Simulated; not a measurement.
# F on a Mo(111) slab cut from the Im-3m phase: a line through an energy map

Aim: follow the energy of F on a Mo(111) slab cut from the Im-3m phase (6 atoms of substrate and one adsorbate in a 1 × 1 cell) along one coordinate, position of F7 along the first surface vector, from above Mo6, with the other held at position of F7 along the second surface vector, from above Mo6 = 0.222.

The COD entry's cell or inner coordinates are ideal or old and differ from later refinements, so a difference from it is no clean test against experiment.

Program: an electronic-structure code. Level of theory: DFT PBE+D3(BJ), scalar-relativistic, plane waves, PAW. These are calculated values, not measurements.

7 further runs of the same task are left out: 7 set aside as unsound or not needed.

### Step 1. The system as given

The structure is triclinic, space group P1 (No. 1). Conventional cell: a = 4.427 Å, b = 4.427 Å, c = 21.669 Å, α = 90.00°, β = 90.00°, γ = 120.00°. Around Mo (site symmetry 1) lie 4 Mo at 2.67 to 2.71 Å. Mo (site symmetry 1) has 7 Mo at 2.57 to 2.71 Å as nearest neighbours. Around Mo (site symmetry 1) lie 7 Mo at 2.46 to 2.71 Å. Around Mo (site symmetry 1) lie 13 Mo at 2.67 to 3.11 Å. Mo (site symmetry 1) has 7 Mo at 2.57 to 2.68 Å as nearest neighbours. Around Mo (site symmetry 1) lie 4 Mo at 2.46 to 2.68 Å and 1 F at 2.69 Å. Around F (site symmetry 1) lie 1 Mo at 2.69 Å.

Coordinates:

```
Mo F
1.0
     4.42684    0.00000    0.00000
    -2.21342    3.83376    0.00000
     0.00000    0.00000   21.66894
Mo F
6 1
Direct
  0.66667 0.33333 0.18460
  0.33333 0.66667 0.22630
  0.00000 0.00000 0.26800
  0.66667 0.33333 0.30775
  0.33333 0.66667 0.34497
  0.00000 0.00000 0.38160
  0.00000 0.22222 0.49698
```

This is the geometry of the first run shown, built on a cell relaxed beforehand with the same method.

### Step 2. Plan of the line

Atoms count from 1 in the order of the input.

F is moved over the surface cell at a fixed height above a rigid substrate; the origin of the map has the adsorbate above Mo6; the height is held at 2.50 Å.

The axes are (1) position of F7 along the first surface vector, from above Mo6: 9 values from 0.000 to 0.889, periodic; (2) position of F7 along the second surface vector, from above Mo6: 9 values from 0.000 to 0.889, periodic.

Nothing else is relaxed. Points are written as (first, second).

The two vectors of the plane (Å): (4.427, 0.000, 0.000); (-2.213, 3.834, 0.000).

### Step 3. Grid point (0/9, 2/9) of the map's two axes

The cell repeats along c, and a dipole correction in the vacuum removes the field between the copies.

Input file input.yaml:

```yaml
crystal:
  lattice:
    - [4.4268425262, 0.0, 0.0]
    - [-2.2134212631, 3.8337580862, 0.0]
    - [0.0, 0.0, 21.6689391331]
  atoms:
    - { symbol: Mo, position: [0.6666666667, 0.3333333333, 0.1845960236] }
    - { symbol: Mo, position: [0.3333333333, 0.6666666667, 0.2262974396] }
    - { symbol: Mo, position: [0.0, 0.0, 0.2679988557] }
    - { symbol: Mo, position: [0.6666666667, 0.3333333333, 0.3077476805] }
    - { symbol: Mo, position: [0.3333333333, 0.6666666667, 0.344966729] }
    - { symbol: Mo, position: [0.0, 0.0, 0.3816033209] }
    - { symbol: F, position: [0.0, 0.2222222222, 0.4969758356] }
basis:
  ecutwfc: 420
kpoints:
  mp_grid: { grid: [6, 6, 1] }
hamiltonian:
  xc: pbe
  pseudopotentials: { kind: paw, paw: { folder: soft_1 } }
  dispersion: d3bj
scf:
  occupations: { method: gaussian, width: 0.1 }
output:
  forces: true
  eigenvalues: true
efield:
  axis: 3
  dipole_correction: true
  ramp_width: 0.04
```

The run is started by

```sh
dft run input.yaml --threads 1 --pin off --max-ram 3072MiB --backend cpu --events-out ev --progress --plain --runs-dir out
```

Output (excerpt; [...] marks lines left out):

```text
Warning: RAYON_NUM_THREADS=1 ignored (pool sized by the plan → 1); use --threads N
[...]
Pseudopotentials: kind: paw
Pseudopotential: Mo, paw, valence charge 14, recommended cutoff 420 eV (normal), <dir>
Pseudopotential: F, paw, valence charge 7, recommended cutoff 420 eV (normal), <dir>
Functional definition: PBE
[...]
Crystal: 7 atoms, lattice volume = 367.753 Å³
Basis set: ecut = 420 eV, 7219 PW (Γ), exchange–correlation on 60×60×300 points (8 copies of the dense FFT grid, shifted against one another)
Bands: 55, of which v1, the nominal top of the filled ones, is band 46 counted from 1 (45 counted from 0)
Symmetry: 1 space group operations
Space group: P1 (ITA 1), of the structure as read, at distance tolerance 7.2e-5 Å
k-points: 20 of 36 (time reversal used)
[...]
SCF iter   1: F=—  HF=-30547.531796 eV  |F-HF|=—  |Δ(HF+E_count)|=         —  Δρ=6.72e-2  dr2=4.27e1  ethr=3.10e-3  p=0.000 e·Å  D=1.13e-6 V/Å  ΔV_dip=-0.00 eV  dr2_dipole=7.04e0  V_vac-E_F(+/−)=6.19/6.19 eV  ⟨swp⟩=9.8  Hψ=5343  notcnv=0
[...]
SCF iter  18: F=-30539.488005 eV  HF=-30539.488005 eV  |F-HF|=1.72e-9  |Δ(HF+E_count)|=   3.17e-8  Δρ=2.28e-6  dr2=1.44e-8  ethr=1.10e-10  p=-0.583 e·Å  D=-2.87e-1 V/Å  ΔV_dip=6.22 eV  dr2_dipole=9.69e-12  V_vac-E_F(+/−)=9.71/3.49 eV  ⟨swp⟩=18.6  Hψ=5504  notcnv=0
WARN: dispersion: an atom stands within reach of a switch of its C6 between two reference coordination numbers of its element: through that C6 alone, e_disp changes by 0.025 eV or more while the distances to its neighbours run over a stretch of 0.05 Å that contains this geometry (sites [...]
SCF converged after 18 iterations
Free energy (F): -30539.488005 eV
[...]
E sigma→0 (E₀):  -30539.464121 eV
Entropy (-TS):   -0.047768 eV (-6.824 meV/atom)
Fermi energy:    0.650855 eV
Dipole field:    D = -0.286948 V/Å  (p = -0.583173 e·Å, saw-weighted, corrected)
Work function:   Φ+ = 9.7125 eV   Φ− = 3.4947 eV
Levels:          The Fermi level and band energies are counted from a zero that moves with the ramp; work functions are not
[...]
--- Forces (eV/Å), atoms counted from 1 ---
  atom   1  Mo    -0.00420753     0.01383778     1.54457002
  atom   2  Mo     0.01524329    -0.03270987    -0.23026179
  atom   3  Mo    -0.06293506     0.07393634    -1.51100392
  atom   4  Mo     0.02773928    -0.08006080    -0.71357082
  atom   5  Mo    -0.00221915    -0.06448731     0.23008813
  atom   6  Mo    -0.38987148     0.65953874     3.75000228
  atom   7  F      0.41624444    -0.57004286    -3.06980920
[...]
--- Band table (eV; the first three rows and the last of 20) ---
[...]
```

Wall time 27 s (1 thread of Intel Xeon 6975P-C (Granite Rapids), shared host); peak memory 0.68 GiB.

This gives work function 9.71 eV (top face), 3.49 eV (bottom face); dipole along +c -0.583 e·Å per cell.

### Step 4. Grid point (1/9, 2/9) of the map's two axes

Edit input.yaml of step 3 so:

```diff
@@ -12,3 +12,3 @@
     - { symbol: Mo, position: [0.0, 0.0, 0.3816033209] }
-    - { symbol: F, position: [0.0, 0.2222222222, 0.4969758356] }
+    - { symbol: F, position: [0.1111111111, 0.2222222222, 0.4969758356] }
 basis:
```

The run is started by

```sh
dft run input.yaml --threads 1 --pin off --max-ram 3072MiB --backend cpu --events-out ev --progress --plain --runs-dir out
```

Output (excerpt; [...] marks lines left out):

```text
Warning: RAYON_NUM_THREADS=1 ignored (pool sized by the plan → 1); use --threads N
[...]
[... 4 set-up lines as earlier in the session ...]
[...]
Crystal: 7 atoms, lattice volume = 367.753 Å³
Basis set: ecut = 420 eV, 7219 PW (Γ), exchange–correlation on 60×60×300 points (8 copies of the dense FFT grid, shifted against one another)
Bands: 55, of which v1, the nominal top of the filled ones, is band 46 counted from 1 (45 counted from 0)
Symmetry: 2 space group operations
Space group: Cm (ITA 8), of the structure as read, at distance tolerance 7.2e-5 Å
k-points: 13 of 36 (time reversal used)
[...]
SCF iter   1: F=—  HF=-30547.567567 eV  |F-HF|=—  |Δ(HF+E_count)|=         —  Δρ=6.71e-2  dr2=4.25e1  ethr=3.10e-3  p=0.000 e·Å  D=1.13e-6 V/Å  ΔV_dip=-0.00 eV  dr2_dipole=6.97e0  V_vac-E_F(+/−)=6.19/6.19 eV  ⟨swp⟩=9.8  Hψ=3459  notcnv=0
[...]
WARN: dispersion: an atom stands within reach of a switch of its C6 between two reference coordination numbers of its element: through that C6 alone, e_disp changes by 0.025 eV or more while the distances to its neighbours run over a stretch of 0.05 Å that contains this geometry (sites [...]
SCF converged after 18 iterations
Free energy (F): -30539.595004 eV
[...]
E sigma→0 (E₀):  -30539.571178 eV
Entropy (-TS):   -0.047653 eV (-6.808 meV/atom)
Fermi energy:    0.659131 eV
Dipole field:    D = -0.286293 V/Å  (p = -0.581842 e·Å, saw-weighted, corrected)
Work function:   Φ+ = 9.6933 eV   Φ− = 3.4896 eV
Levels:          The Fermi level and band energies are counted from a zero that moves with the ramp; work functions are not
[...]
--- Forces (eV/Å), atoms counted from 1 ---
  atom   1  Mo     0.00000000     0.01742780     1.54389133
  atom   2  Mo     0.00000000    -0.03932202    -0.22635683
  atom   3  Mo     0.00000000     0.08270510    -1.56516951
  atom   4  Mo     0.00000000    -0.09543862    -0.72417722
  atom   5  Mo     0.00000000    -0.06683745     0.24301994
  atom   6  Mo     0.00000000     0.71859115     3.94974075
  atom   7  F      0.00000000    -0.61712644    -3.22101021
[...]
--- Band table (eV; the first three rows and the last of 13) ---
[...]
```

It took 19 s on 1 thread of Intel Xeon 6975P-C (Granite Rapids), shared host; peak memory 0.61 GiB.

Read from this run: work function 9.69 eV (top face), 3.49 eV (bottom face); dipole along +c -0.582 e·Å per cell.

### Step 5. Grid point (4/9, 2/9) of the map's two axes

Edit input.yaml of step 4 so:

```diff
@@ -12,3 +12,3 @@
     - { symbol: Mo, position: [0.0, 0.0, 0.3816033209] }
-    - { symbol: F, position: [0.1111111111, 0.2222222222, 0.4969758356] }
+    - { symbol: F, position: [0.4444444444, 0.2222222222, 0.4969758356] }
 basis:
```

The run is started by

```sh
dft run input.yaml --threads 1 --pin off --max-ram 3072MiB --backend cpu --events-out ev --progress --plain --runs-dir out
```

Output (excerpt; [...] marks lines left out):

```text
Warning: RAYON_NUM_THREADS=1 ignored (pool sized by the plan → 1); use --threads N
[...]
[... 4 set-up lines as earlier in the session ...]
[...]
Crystal: 7 atoms, lattice volume = 367.753 Å³
Basis set: ecut = 420 eV, 7219 PW (Γ), exchange–correlation on 60×60×300 points (8 copies of the dense FFT grid, shifted against one another)
Bands: 55, of which v1, the nominal top of the filled ones, is band 46 counted from 1 (45 counted from 0)
[... 2 set-up lines as earlier in the session ...]
k-points: 13 of 36 (time reversal used)
[...]
SCF iter   1: F=—  HF=-30547.342824 eV  |F-HF|=—  |Δ(HF+E_count)|=         —  Δρ=6.81e-2  dr2=4.38e1  ethr=3.10e-3  p=0.000 e·Å  D=1.13e-6 V/Å  ΔV_dip=-0.00 eV  dr2_dipole=7.35e0  V_vac-E_F(+/−)=6.19/6.19 eV  ⟨swp⟩=9.7  Hψ=3465  notcnv=0
[...]
WARN: dispersion: an atom stands within reach of a switch of its C6 between two reference coordination numbers of its element: through that C6 alone, e_disp changes by 0.025 eV or more while the distances to its neighbours run over a stretch of 0.05 Å that contains this geometry (sites [...]
SCF converged after 22 iterations
Free energy (F): -30538.929763 eV
[...]
E sigma→0 (E₀):  -30538.905285 eV
Entropy (-TS):   -0.048956 eV (-6.994 meV/atom)
Fermi energy:    0.623041 eV
Dipole field:    D = -0.287136 V/Å  (p = -0.583555 e·Å, saw-weighted, corrected)
Work function:   Φ+ = 9.7595 eV   Φ− = 3.5375 eV
Levels:          The Fermi level and band energies are counted from a zero that moves with the ramp; work functions are not
[...]
--- Forces (eV/Å), atoms counted from 1 ---
  atom   1  Mo     0.00324298     0.00187233     1.53447623
  atom   2  Mo    -0.01767660    -0.01020559    -0.24037610
  atom   3  Mo     0.07316585     0.04224232    -1.26513777
  atom   4  Mo    -0.03626723    -0.02093890    -0.64241983
  atom   5  Mo    -0.01073841    -0.00619982     0.17529454
  atom   6  Mo     0.50316484     0.29050236     2.65100264
  atom   7  F     -0.51488976    -0.29727174    -2.21282859
[...]
--- Band table (eV; the first three rows and the last of 13) ---
[...]
```

Run time: 21 s. Hardware: 1 thread of Intel Xeon 6975P-C (Granite Rapids), shared host; peak memory 0.6 GiB.

From the log: work function 9.76 eV (top face), 3.54 eV (bottom face); dipole along +c -0.584 e·Å per cell.

(Part 1 of 2 ends here.)
